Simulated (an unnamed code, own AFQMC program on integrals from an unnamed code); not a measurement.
# TiO (singlet): AFQMC on the coupled-cluster ladder at distance Ti1–O2 = 2.477 Å, def2-SVP

Aim: compute TiO (singlet) with auxiliary-field quantum Monte Carlo on the same integrals as coupled cluster, and set the energies side by side.

Computed with the unnamed code, Gaussian basis, and an in-house AFQMC program on its integrals; all values are calculated. Level: def2-SVP, frozen cores.

The runs, in order: PBE (unrestricted); r2SCAN (unrestricted); PBE0 (unrestricted); B3LYP (unrestricted); wB97M-V (unrestricted); B2PLYP (unrestricted); CCSD(T) on RHF; CCSDT(Q) on RHF; Phaseless AFQMC, CISD trial on RHF; UHF; CCSD(T) on UHF; CCSDT(Q) on UHF; Phaseless AFQMC, CISD trial on UHF.

15 further runs of the same task are left out: 15 that didn't finish.

### 1 What is computed

The geometry derives from a PBE0/def2-TZVP stationary point (not a proven minimum). One bond is set to the value named and the two fragments are kept rigid.

2 atoms, charge 0, spin multiplicity 1.

Atoms are counted from 1 here; the program's logs count them from 0.

Bond lengths: Ti1–O2 2.477 Å.

### 2 PBE (unrestricted)

Input file in.yaml:

```yaml
crystal:
  periodic: [false, false, false]
  atoms:
    - {symbol: Ti, position_ang: [0.000000, 0.000000, 0.000000]}
    - {symbol: O, position_ang: [0.000000, 0.000000, 2.477000]}
basis:
  gaussian: {orbitals: def2-SVP}
magnetization: {spin_polarized: true, initial_magnetization: 0}
hamiltonian: {xc: {name: PBE}}
output: {orbitals: {seedname: orbitals}}
```

Started as:

```console
> dft run in.yaml --threads 1 --pin off --events-out ev --progress --plain --max-ram 1382MiB
```

Log (excerpt; [...] marks lines left out):

```text
Functional definition: PBE
  name "PBE"
  cite "Perdew, Burke & Ernzerhof, Phys. Rev. Lett. 77, 3865 (1996) doi:10.1103/PhysRevLett.77.3865"
  parent pbe
[...]
523 factors; their error is unknown
[...]
mean field -25143.65529739 eV, -924.0122891975 hartree, gradient 1.5e-6 eV, S^2 1.843384; 33 other end points of the search recorded, 0 dependent functions left out
reference -25143.65535151 eV, -924.0122911861 hartree; 15, 15 occupied and 30, 30 virtual orbitals, 523 factors
Total energy: -25143.65535151 eV, -924.0122911861 hartree
```

Wall time 56 s (1 thread of Arm Neoverse V1, shared host).

From the report: ⟨S²⟩ of the determinant 1.843 (pure singlet: 0.00). The determinant is far from a pure spin state, so its energy mixes those of several spin states (harmless only where they are near-degenerate, as at dissociation).

### 3 r2SCAN (unrestricted)

in.yaml, as its differences from that of step 2:

```diff
@@ -8,3 +8,2 @@
 magnetization: {spin_polarized: true, initial_magnetization: 0}
-hamiltonian: {xc: {name: PBE}}
-output: {orbitals: {seedname: orbitals}}
+hamiltonian: {xc: {name: r2SCAN}}
```

Launched as before.

Log (excerpt; [...] marks lines left out):

```text
Functional definition: r2SCAN
  name "r2SCAN"
  cite "Furness, Kaplan, Ning, Perdew & Sun, J. Phys. Chem. Lett. 11, 8208 (2020) doi:10.1021/acs.jpclett.0c02405"
  cite "Furness, Kaplan, Ning, Perdew & Sun, J. Phys. Chem. Lett. 11, 9248 (2020) doi:10.1021/acs.jpclett.0c03077"
  parent r2scan
[...]
523 factors; their error is unknown
[...]
mean field -25150.01248590 eV, -924.2459115659 hartree, gradient 2.7e-6 eV, S^2 2.018629; 24 other end points of the search recorded, 0 dependent functions left out
reference -25150.01252634 eV, -924.2459130522 hartree; 15, 15 occupied and 30, 30 virtual orbitals, 523 factors
Total energy: -25150.01252634 eV, -924.2459130522 hartree
```

Run time: 2.3 min. Hardware: 1 thread of Arm Neoverse V1, shared host.

From the report: ⟨S²⟩ of the determinant 2.019 (pure singlet: 0.00). The determinant is far from a pure spin state, so its energy mixes those of several spin states (harmless only where they are near-degenerate, as at dissociation).

### 4 PBE0 (unrestricted)

in.yaml, as its differences from that of step 3:

```diff
@@ -8,2 +8,3 @@
 magnetization: {spin_polarized: true, initial_magnetization: 0}
-hamiltonian: {xc: {name: r2SCAN}}
+hamiltonian: {xc: {name: PBE0}}
+output: {orbitals: {seedname: orbitals}}
```

The command is unchanged.

Log (excerpt; [...] marks lines left out):

```text
Functional definition: PBE0
  name "PBE0"
  cite "Adamo & Barone, J. Chem. Phys. 110, 6158 (1999) doi:10.1063/1.478522"
  cite "Perdew, Burke & Ernzerhof, Phys. Rev. Lett. 77, 3865 (1996) doi:10.1103/PhysRevLett.77.3865"
  parent pbe
[...]
476 factors; integrals over basis functions are off by at most 5.2e-4 eV
[...]
mean field -25144.22149197 eV, -924.0330964645 hartree, gradient 1.8e-6 eV, S^2 1.999950; 14 other end points of the search recorded, 0 dependent functions left out
reference -25144.22153257 eV, -924.0330979565 hartree; 15, 15 occupied and 30, 30 virtual orbitals, 476 factors
Total energy: -25144.22153257 eV, -924.0330979565 hartree
```

Wall time 26 s (1 thread of Arm Neoverse V1, shared host).

From the report: ⟨S²⟩ of the determinant 2.000 (pure singlet: 0.00). The determinant is far from a pure spin state, so its energy mixes those of several spin states (harmless only where they are near-degenerate, as at dissociation).

### 5 B3LYP (unrestricted)

in.yaml, as its differences from that of step 4:

```diff
@@ -8,3 +8,2 @@
 magnetization: {spin_polarized: true, initial_magnetization: 0}
-hamiltonian: {xc: {name: PBE0}}
-output: {orbitals: {seedname: orbitals}}
+hamiltonian: {xc: {name: B3LYP}}
```

The command is unchanged.

Log (excerpt; [...] marks lines left out):

```text
Functional definition: B3LYP
  name "B3LYP"
  cite "Stephens, Devlin, Chabalowski & Frisch, J. Phys. Chem. 98, 11623 (1994) doi:10.1021/j100096a001"
  cite "Becke, Phys. Rev. A 38, 3098 (1988) doi:10.1103/PhysRevA.38.3098"
  cite "Lee, Yang & Parr, Phys. Rev. B 37, 785 (1988) doi:10.1103/PhysRevB.37.785"
  cite "Vosko, Wilk & Nusair, Can. J. Phys. 58, 1200 (1980) doi:10.1139/p80-159"
[...]
476 factors; integrals over basis functions are off by at most 5.2e-4 eV
[...]
mean field -25152.43300413 eV, -924.3348639705 hartree, gradient 1.9e-6 eV, S^2 1.984292; 25 other end points of the search recorded, 0 dependent functions left out
reference -25152.43321255 eV, -924.3348716297 hartree; 15, 15 occupied and 30, 30 virtual orbitals, 476 factors
Total energy: -25152.43321255 eV, -924.3348716297 hartree
```

Wall time 60 s (1 thread of Arm Neoverse V1, shared host).

From the report: ⟨S²⟩ of the determinant 1.984 (pure singlet: 0.00). The determinant is far from a pure spin state, so its energy mixes those of several spin states (harmless only where they are near-degenerate, as at dissociation).

### 6 wB97M-V (unrestricted)

in.yaml, as its differences from that of step 5:

```diff
@@ -8,2 +8,3 @@
 magnetization: {spin_polarized: true, initial_magnetization: 0}
-hamiltonian: {xc: {name: B3LYP}}
+hamiltonian: {xc: {name: wB97M-V}}
+output: {orbitals: {seedname: orbitals}}
```

Same command.

Log:

```text
Functional definition: wB97M-V
  name "wB97M-V"
  cite "Mardirossian & Head-Gordon, J. Chem. Phys. 144, 214110 (2016) doi:10.1063/1.4952647"
  cite "Becke, J. Chem. Phys. 107, 8554 (1997) doi:10.1063/1.475007"
  cite "Vydrov & Van Voorhis, J. Chem. Phys. 133, 244103 (2010) doi:10.1063/1.3521275"
  # Of w^i u^j: cxij and so on, Table III.
  parameter omega = 0.3/bohr
  parameter cx = 0.15
  parameter cx01 = 1.007
  parameter cx10 = 0.259
  parameter css00 = 0.443
  parameter css04 = -1.437
  parameter css10 = -4.535
  parameter css20 = -3.390
  parameter css43 = 4.278
  parameter cos00 = 1.000
  parameter cos10 = 1.358
  parameter cos20 = 2.924
  parameter cos21 = -8.812
  parameter cos60 = -1.390
  parameter cos61 = 9.142
  parameter b = 6.0
  parameter c = 0.01
  gx(w, u) = 1 - cx + cx01*u + cx10*w
  gss(w, u) = css00 + css04*u^4 + css10*w + css20*w^2 + css43*w^4*u^3
  gos(w, u) = cos00 + cos10*w + (cos20 + cos21*u)*w^2 + (cos60 + cos61*u)*w^6
  exchange = spin_sum(e_x_unif_sr(omega)*gx(b97_w, b97_u_x)) + cx*exact_x_sr(omega) + exact_x_lr(omega)
  correlation = spin_sum(e_c_pw_mod_same_spin*gss(b97_w, b97_u_same))
      + integral(e_c_pw_mod_opposite_spin*gos(b97_w_opposite, b97_u_opposite)) + vv10(b, c)
476 factors; integrals over basis functions are off by at most 5.2e-4 eV
88 factors; integrals over basis functions are off by at most 3.6e-4 eV
mean field evaluation 1: about -25114.3964 eV, gradient 5.9e1 eV
mean field evaluation 2: about -24387.4370 eV, gradient 2.2e2 eV
mean field evaluation 4: about -24855.5003 eV, gradient 1.6e2 eV
mean field evaluation 8: about -25146.3159 eV, gradient 2.7e0 eV
mean field evaluation 16: about -25146.8275 eV, gradient 1.0e0 eV
mean field evaluation 32: about -25149.3733 eV, gradient 3.4e-2 eV
mean field evaluation 64: about -25147.5389 eV, gradient 3.2e-1 eV
mean field evaluation 96: about -25149.7885 eV, gradient 5.3e-3 eV
mean field evaluation 128: about -25149.6501 eV, gradient 6.6e-3 eV
mean field evaluation 160: about -25149.6559 eV, gradient 8.4e-4 eV
mean field evaluation 192: about -25147.5498 eV, gradient 1.9e-2 eV
mean field evaluation 224: about -25149.2383 eV, gradient 1.4e-1 eV
mean field evaluation 256: about -25149.3275 eV, gradient 5.1e0 eV
mean field evaluation 288: about -25146.9973 eV, gradient 7.4e-1 eV
mean field evaluation 320: about -25148.7282 eV, gradient 2.0e0 eV
mean field evaluation 352: about -25147.3857 eV, gradient 7.7e0 eV
mean field evaluation 384: about -25148.5850 eV, gradient 5.6e-3 eV
mean field evaluation 416: about -25149.7852 eV, gradient 4.2e-1 eV
Error: SIGTERM received: run cancelled behind 434 evaluations of the mean field
```

Wall time 5 min (1 thread of Arm Neoverse V1, shared host).

The run was cut at its time limit; it gives no energy for the table.

### 7 B2PLYP (unrestricted)

in.yaml, as its differences from that of step 6:

```diff
@@ -8,3 +8,3 @@
 magnetization: {spin_polarized: true, initial_magnetization: 0}
-hamiltonian: {xc: {name: wB97M-V}}
-output: {orbitals: {seedname: orbitals}}
+hamiltonian: {xc: {name: B2PLYP}}
+correlation: {electrons: outside_noble_gas}
```

Launched as before.

Log (excerpt; [...] marks lines left out):

```text
Functional definition: B2PLYP
  name "B2PLYP"
  cite "Grimme, J. Chem. Phys. 124, 034108 (2006) doi:10.1063/1.2148954"
  cite "Becke, Phys. Rev. A 38, 3098 (1988) doi:10.1103/PhysRevA.38.3098"
  cite "Lee, Yang & Parr, Phys. Rev. B 37, 785 (1988) doi:10.1103/PhysRevB.37.785"
[...]
476 factors; integrals over basis functions are off by at most 5.2e-4 eV
[...]
mean field -25141.84036625 eV, -923.9455917084 hartree, gradient 1.6e-6 eV, S^2 2.011746; 26 other end points of the search recorded, 0 dependent functions left out
10 core orbitals not correlated: weight in the atoms' cores, before any rotation towards them, 1.000 or more for the frozen orbitals, at most 0.000 for the correlated occupied ones
reference -25141.84049535 eV, -923.9455964527 hartree; 5, 5 occupied and 30, 30 virtual orbitals, 476 factors
second order -5.89981644 eV of doubles, -0.00000000 eV of singles
Total energy: -25143.43344579 eV, -924.0041363016 hartree
```

It took 1.9 min on 1 thread of Arm Neoverse V1, shared host.

From the report: ⟨S²⟩ of the determinant 2.012 (pure singlet: 0.00). The determinant is far from a pure spin state, so its energy mixes those of several spin states (harmless only where they are near-degenerate, as at dissociation).

### 8 CCSD(T) on RHF

Input file in.yaml:

```yaml
crystal:
  periodic: [false, false, false]
  atoms:
    - {symbol: Ti, position_ang: [0.000000, 0.000000, 0.000000]}
    - {symbol: O, position_ang: [0.000000, 0.000000, 2.477000]}
basis:
  gaussian: {orbitals: def2-SVP}
magnetization: {spin_polarized: false}
correlation: {method: ccsd_t, electrons: outside_noble_gas, hamiltonian_folder: ham}
```

Launched as before.

Log (excerpt; [...] marks lines left out):

```text
Functional definition: HF
  name "HF"
  cite "Fock, Z. Phys. 61, 126 (1930) doi:10.1007/BF01340294"
  parent pbe
[...]
476 factors; integrals over basis functions are off by at most 5.2e-4 eV
[...]
mean field -25111.64303785 eV, -922.8358603580 hartree, gradient 7.1e-7 eV, S^2 0.000000; 31 other end points of the search recorded, 0 dependent functions left out; unrestricted orbitals would lower it
[...]
determinant -25111.64303785 eV, -922.8358603580 hartree, with singles and doubles -25119.21709144 eV, -923.1142016936 hartree
determinant -25111.54244599 eV, -922.8321636754 hartree, with singles and doubles -25119.12621659 eV, -923.1108621046 hartree
determinant -25111.47158213 eV, -922.8295594764 hartree, with singles and doubles -25119.12855248 eV, -923.1109479466 hartree
determinant -25111.20768635 eV, -922.8198614856 hartree, with singles and doubles -25118.39192005 eV, -923.0838772043 hartree
[...]
determinant -25111.47158213 eV, -922.8295594764 hartree, with no singles and doubles
determinant -25109.32172268 eV, -922.7505535988 hartree, with singles and doubles -25121.06767120 eV, -923.1822092455 hartree
unrestricted determinant -25116.88906823 eV, -923.0286484186 hartree, S^2 2.0354
10 core orbitals not correlated: weight in the atoms' cores, before any rotation towards them, 0.999 or more for the frozen orbitals, at most 0.000 for the correlated occupied ones
reference -25109.32172268 eV, -922.7505535988 hartree; 5, 5 occupied and 30, 30 virtual orbitals, 476 factors
second order -10.38409910 eV of doubles, -0.00000000 eV of singles
cycle   1  -8.62556596 eV  change   -8.7e-1 eV  update   1.6e-1
[...]
cycle  43  -11.74591608 eV  change    3.5e-6 eV  update   9.0e-7
perturbative correction -2.79572243 eV, -0.1027409044 hartree
WARN: the results are in doubt because among natural orbitals full CI differs from the method by +1.856 eV
Total energy: -25123.86336119 eV, -923.2849489574 hartree
In doubt: among natural orbitals full CI differs from the method by +1.856 eV
```

Run time: 33 s. Hardware: 1 thread of Arm Neoverse V1, shared host.

From the report: correlation -14.5416 eV; T1 0.167; largest double amplitude 0.92. Mind the lines of doubt at the end of the log.

This run also writes the integrals to the folder ham.

### 9 CCSDT(Q) on RHF

in.yaml, as its differences from that of step 8:

```diff
@@ -8,2 +8,2 @@
 magnetization: {spin_polarized: false}
-correlation: {method: ccsd_t, electrons: outside_noble_gas, hamiltonian_folder: ham}
+correlation: {method: ccsdt_q, electrons: outside_noble_gas}
```

The command is unchanged.

Log (excerpt; [...] marks lines left out):

```text
Functional definition: HF
  name "HF"
  cite "Fock, Z. Phys. 61, 126 (1930) doi:10.1007/BF01340294"
  parent pbe
[...]
812 factors; integrals over basis functions are off by at most 1.6e-7 eV
[...]
mean field -25111.64314173 eV, -922.8358641754 hartree, gradient 8.9e-7 eV, S^2 0.000000; 32 other end points of the search recorded, 0 dependent functions left out; unrestricted orbitals would lower it
[...]
determinant -25111.64314173 eV, -922.8358641754 hartree, with singles and doubles -25119.21728873 eV, -923.1142089437 hartree
determinant -25111.54254212 eV, -922.8321672079 hartree, with singles and doubles -25119.12644586 eV, -923.1108705298 hartree
determinant -25111.47168013 eV, -922.8295630780 hartree, with singles and doubles -25119.12874522 eV, -923.1109550299 hartree
determinant -25111.20782268 eV, -922.8198664955 hartree, with singles and doubles -25118.39212407 eV, -923.0838847020 hartree
[...]
determinant -25111.47168013 eV, -922.8295630780 hartree, with singles and doubles -25119.79129336 eV, -923.1353032250 hartree
determinant -25109.32180633 eV, -922.7505566728 hartree, with singles and doubles -25121.06781799 eV, -923.1822146397 hartree
unrestricted determinant -25116.88917610 eV, -923.0286523829 hartree, S^2 2.0354
10 core orbitals not correlated: weight in the atoms' cores, before any rotation towards them, 0.999 or more for the frozen orbitals, at most 0.000 for the correlated occupied ones
reference -25109.32180633 eV, -922.7505566728 hartree; 5, 5 occupied and 30, 30 virtual orbitals, 812 factors
second order -10.38426576 eV of doubles, -0.00000000 eV of singles
cycle   1  -8.62562458 eV  change   -8.7e-1 eV  update   1.8e-1
[...]
cycle  69  -13.03044884 eV  change   -8.4e-8 eV  update   4.1e-8
perturbative correction 0.69786370 eV, 0.0256460178 hartree
WARN: the results are in doubt because among natural orbitals full CI differs from the method by -0.146 eV
Total energy: -25121.65439147 eV, -923.2037708174 hartree
In doubt: among natural orbitals full CI differs from the method by -0.146 eV
```

It took 56 s on 1 thread of Arm Neoverse V1, shared host.

From the report: correlation -12.3326 eV; T1 0.167; largest double amplitude 1.19. Mind the lines of doubt at the end of the log.

### 10 Phaseless AFQMC, CISD trial on RHF

It reads the integrals that the CCSD(T) run on this determinant wrote.

Started as:

```console
> afqmc ham --method phaseless --trial cisd --walkers 60 --populations 1 --least-time 40 --time-step 0.005 --steps-per-block 50 --equilibration-blocks 40 --max-blocks 300 --target-error 0.00076 --factor-cut 1e-05 --seed 8856 --release-times 0.24,0.6,1.2,2,3,4.2 --release-step 0.04 --release-every 4 --taylor-order 6
```

Log:

```text
orbitals 35  electrons 5 5  factors 277 of 476
reference energy -922.75055360 Eh
CCSD correlation -0.43165443 Eh in 40 cycles, weight of the determinant in the CISD state 0.3162
energy of the start -923.182208 Eh
 block  time / (1/Eh)  mean weight  energy / Eh
     1     0.250  1.0027  -923.175061
     2     0.500  1.0019  -923.172594
     3     0.750  1.0010  -923.175336
     4     1.000  1.0013  -923.182733
     5     1.250  0.9985  -923.184703
     6     1.500  1.0007  -923.179552
     7     1.750  1.0002  -923.180145
     8     2.000  1.0003  -923.165047
     9     2.250  1.0016  -923.162315
    10     2.500  0.9999  -923.176533
    17     4.250  0.9992  -923.225208
    25     6.250  1.0035  -923.245937
    33     8.250  0.9974  -923.188132
    41    10.250  0.9962  -923.198520
    49    12.250  1.0049  -923.229227
    57    14.250  1.0018  -923.216463
    65    16.250  0.9981  -923.173655
    73    18.250  0.9990  -923.147511
    81    20.250  0.9990  -923.191931
    89    22.250  0.9983  -923.117887
    97    24.250  0.9981  -923.143632
   105    26.250  0.9936  -923.144512
   113    28.250  0.9988  -923.156225
   121    30.250  0.9993  -923.173507
   129    32.250  0.9996  -923.117750
   137    34.250  0.9987  -923.106457
   145    36.250  1.0017  -923.199906
   153    38.250  0.9966  -923.105625
   161    40.250  1.0023  -923.120894
   169    42.250  1.0006  -923.116331
   177    44.250  1.0041  -923.171506
   185    46.250  0.9986  -923.276607
   193    48.250  0.9989  -923.157103
   201    50.250  1.0002  -923.159541
   209    52.250  0.9826  -923.136472
   217    54.250  0.9938  -923.358971
   225    56.250  0.9991  -923.119818
   233    58.250  0.9949  -923.192465
   241    60.250  1.0036  -923.169443
   249    62.250  1.0008  -923.183424
   257    64.250  0.9987  -923.216404
   265    66.250  1.0029  -923.208866
   273    68.250  1.0009  -923.165774
   281    70.250  0.9974  -923.177396
   289    72.250  1.0018  -923.145715
   297    74.250  1.0019  -923.207535
   305    76.250  0.9830  -923.188892
   313    78.250  0.9989  -923.161568
   321    80.250  1.0005  -923.187901
   329    82.250  0.9965  -923.183734
   337    84.250  0.9982  -923.135546
blocks merged  error / Eh  count
     1  0.002522  300
     2  0.003070  150
     4  0.003571  75
     8  0.004147  37
    16  0.003611  18
    32  0.004391  9
released: time / (1/Eh)  energy / Eh  error  mean overlap
  0.24  -923.177644  0.005078  1.0099
  0.60  -923.193671  0.006996  1.0075
  1.20  -923.191177  0.016227  1.0320
  2.00  -923.206802  0.026654  1.0278
  3.00  -923.155748  0.038970  1.0765
  4.20  -923.018372  0.160329  1.1435
energy -923.173869 +/- 0.004147 Eh
```

Energy -25120.8407 ± 0.1128 eV. The run doesn't count as converged. Caveats: constraint bias not in the error; error above the target; large difference.

### 11 UHF

Input file in.yaml:

```yaml
crystal:
  periodic: [false, false, false]
  atoms:
    - {symbol: Ti, position_ang: [0.000000, 0.000000, 0.000000]}
    - {symbol: O, position_ang: [0.000000, 0.000000, 2.477000]}
basis:
  gaussian: {orbitals: def2-SVP}
magnetization: {spin_polarized: true, initial_magnetization: 0}
hamiltonian: {xc: hf}
output: {orbitals: {seedname: orbitals}}
```

Started as:

```console
> dft run in.yaml --threads 1 --pin off --events-out ev --progress --plain --max-ram 1382MiB
```

Log (excerpt; [...] marks lines left out):

```text
Functional definition: HF
  name "HF"
  cite "Fock, Z. Phys. 61, 126 (1930) doi:10.1007/BF01340294"
  parent pbe
[...]
476 factors; integrals over basis functions are off by at most 5.2e-4 eV
[...]
mean field -25116.88906823 eV, -923.0286484187 hartree, gradient 2.3e-6 eV, S^2 2.035392; 34 other end points of the search recorded, 0 dependent functions left out
reference -25116.88906823 eV, -923.0286484187 hartree; 15, 15 occupied and 30, 30 virtual orbitals, 476 factors
Total energy: -25116.88906823 eV, -923.0286484187 hartree
```

Wall time 13 s (1 thread of Arm Neoverse V1, shared host).

From the report: ⟨S²⟩ of the determinant 2.035 (pure singlet: 0.00). The determinant is far from a pure spin state, so its energy mixes those of several spin states (harmless only where they are near-degenerate, as at dissociation).

(Part 1 of 2 ends here.)
